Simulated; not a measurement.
Molecular dynamics of Mg$_{2}$Ti$_{6}$H$_{15}$, charge -1

The input (input.yaml):

```yaml
crystal:
  lattice:
    - [0.0, 4.460475, 4.460475]
    - [4.460475, 0.0, 4.460475]
    - [4.460475, 4.460475, 0.0]
  atoms:
    - { symbol: Mg, position: [0.0, 0.0, 0.0] }
    - { symbol: Ti, position: [0.0, 0.0, 0.5] }
    - { symbol: Ti, position: [0.0, 0.5, 0.0] }
    - { symbol: Ti, position: [0.5, 0.0, 0.0] }
    - { symbol: H, position: [0.372931, 0.372931, 0.881207] }
    - { symbol: H, position: [0.372931, 0.881207, 0.372931] }
    - { symbol: H, position: [0.881207, 0.372931, 0.372931] }
    - { symbol: H, position: [0.372931, 0.372931, 0.372931] }
    - { symbol: H, position: [0.127069, 0.127069, 0.618793] }
    - { symbol: H, position: [0.127069, 0.618793, 0.127069] }
    - { symbol: H, position: [0.618793, 0.127069, 0.127069] }
    - { symbol: H, position: [0.127069, 0.127069, 0.127069] }
    - { symbol: Mg, position: [0.5, 0.5, 0.5] }
    - { symbol: Ti, position: [0.5, 0.5, 0.0] }
    - { symbol: Ti, position: [0.5, 0.0, 0.5] }
    - { symbol: Ti, position: [0.0, 0.5, 0.5] }
    - { symbol: H, position: [0.872931, 0.872931, 0.381207] }
    - { symbol: H, position: [0.872931, 0.381207, 0.872931] }
    - { symbol: H, position: [0.381207, 0.872931, 0.872931] }
    - { symbol: H, position: [0.872931, 0.872931, 0.872931] }
    - { symbol: H, position: [0.627069, 0.118793, 0.627069] }
    - { symbol: H, position: [0.118793, 0.627069, 0.627069] }
    - { symbol: H, position: [0.627069, 0.627069, 0.627069] }
total_charge: -1
basis:
  ecutwfc: 420.0
kpoints:
  mp_grid: { grid: [2, 2, 2] }
hamiltonian:
  xc: pbe
scf:
  occupations: { method: fermi_dirac, width: 0.05 }
  lower_state_search: "off"
md:
  timestep: 0.5
  n_steps: 180
  ensemble: nvt_langevin
  temperature: 1200.0
  initial_velocities: maxwell_boltzmann
  seed: 873385
  friction: 0.05
```

Run as:

```bash
$ dft run input.yaml --threads 1 --pin off --max-ram 3072MiB --backend cpu --events-out ev --progress --plain --runs-dir out
```

It starts from an unrelaxed structure (largest force component 0.29 eV/Å).

Output, in part (step lines):

```
md step     0: t =     0.00 fs  T =  1147.8 K  F+E_penalty+E_count = -19081.84719380 eV  E_kin = 3.412464 eV  (9 SCF iters)
md step     1: t =     0.50 fs  T =  1156.3 K  F+E_penalty+E_count = -19081.80637555 eV  E_kin = 3.437588 eV  (7 SCF iters)
md step     2: t =     1.00 fs  T =  1168.2 K  F+E_penalty+E_count = -19081.71225404 eV  E_kin = 3.473120 eV  (6 SCF iters)
md step     3: t =     1.50 fs  T =  1023.8 K  F+E_penalty+E_count = -19081.57660804 eV  E_kin = 3.043831 eV  (7 SCF iters)
md step     4: t =     2.00 fs  T =   983.6 K  F+E_penalty+E_count = -19081.40553333 eV  E_kin = 2.924232 eV  (7 SCF iters)
md step     5: t =     2.50 fs  T =  1042.1 K  F+E_penalty+E_count = -19081.19834432 eV  E_kin = 3.098086 eV  (6 SCF iters)
md step     6: t =     3.00 fs  T =   884.5 K  F+E_penalty+E_count = -19080.97019423 eV  E_kin = 2.629746 eV  (6 SCF iters)
md step     7: t =     3.50 fs  T =   811.3 K  F+E_penalty+E_count = -19080.74620943 eV  E_kin = 2.412049 eV  (5 SCF iters)
[... lines left out ...]
md step   180: t =    90.00 fs  T =  1259.0 K  F+E_penalty+E_count = -19078.47101328 eV  E_kin = 3.743127 eV  (7 SCF iters)
```

The steps, from the saved trajectory:

```csv
time (fs),T (K),potential energy less start (eV)
0.0,1148,0.000
3.0,885,0.877
6.0,769,2.020
9.0,670,2.279
12.0,766,1.782
15.0,830,1.706
18.0,805,2.106
21.0,1042,1.981
24.0,867,2.257
27.0,1027,2.781
30.0,886,3.246
33.0,1035,3.120
36.0,1008,2.911
39.0,1210,3.152
42.0,1279,3.048
45.0,1377,2.738
48.0,1200,2.511
51.0,996,2.602
54.0,770,3.204
57.0,982,3.473
60.0,986,3.835
63.0,1300,3.765
66.0,1187,4.192
69.0,1020,4.864
72.0,1140,4.143
75.0,1249,3.995
78.0,1373,3.539
81.0,1291,3.491
84.0,1507,3.024
87.0,1329,3.068
90.0,1259,3.376
```

All steps were run. A run of 0.09 ps of so small a system gives no equilibrium averages. Limits of this set-up: coarse k mesh, charged cell in a uniform background, uncorrected.

Mean squared displacements from the first frame to the last, about the centre of mass: Mg 0.06 Å², Ti 0.03 Å², H 0.09 Å².

Last frame:

```xyz
23
Lattice="0.0000 4.4605 4.4605 4.4605 0.0000 4.4605 4.4605 4.4605 0.0000" Properties=species:S:1:pos:R:3
Mg -0.101 -0.127 -0.089
Ti 2.290 2.146 -0.105
Ti 2.182 0.074 2.005
Ti -0.027 2.144 2.016
H 5.874 5.688 3.321
H 5.598 3.286 5.388
H 3.332 5.329 5.450
H 3.721 3.384 3.315
H 3.223 2.894 1.127
H 3.507 0.758 3.247
H 1.095 3.338 3.295
H 1.033 1.012 1.010
Mg 4.753 4.595 4.335
Ti 2.471 2.338 4.287
Ti 2.125 4.363 2.162
Ti 4.574 2.167 2.245
H 5.588 5.511 7.742
H 5.457 7.341 5.446
H 7.618 5.465 5.437
H 8.028 7.755 7.781
H 3.669 5.253 3.142
H 5.682 3.325 2.916
H 5.837 5.668 5.564
```

Time of the run: 9.8 min on 1 thread of Intel(R) Xeon(R) 6975P-C (Granite Rapids), with other jobs on the host, peak memory 0.6 GiB.
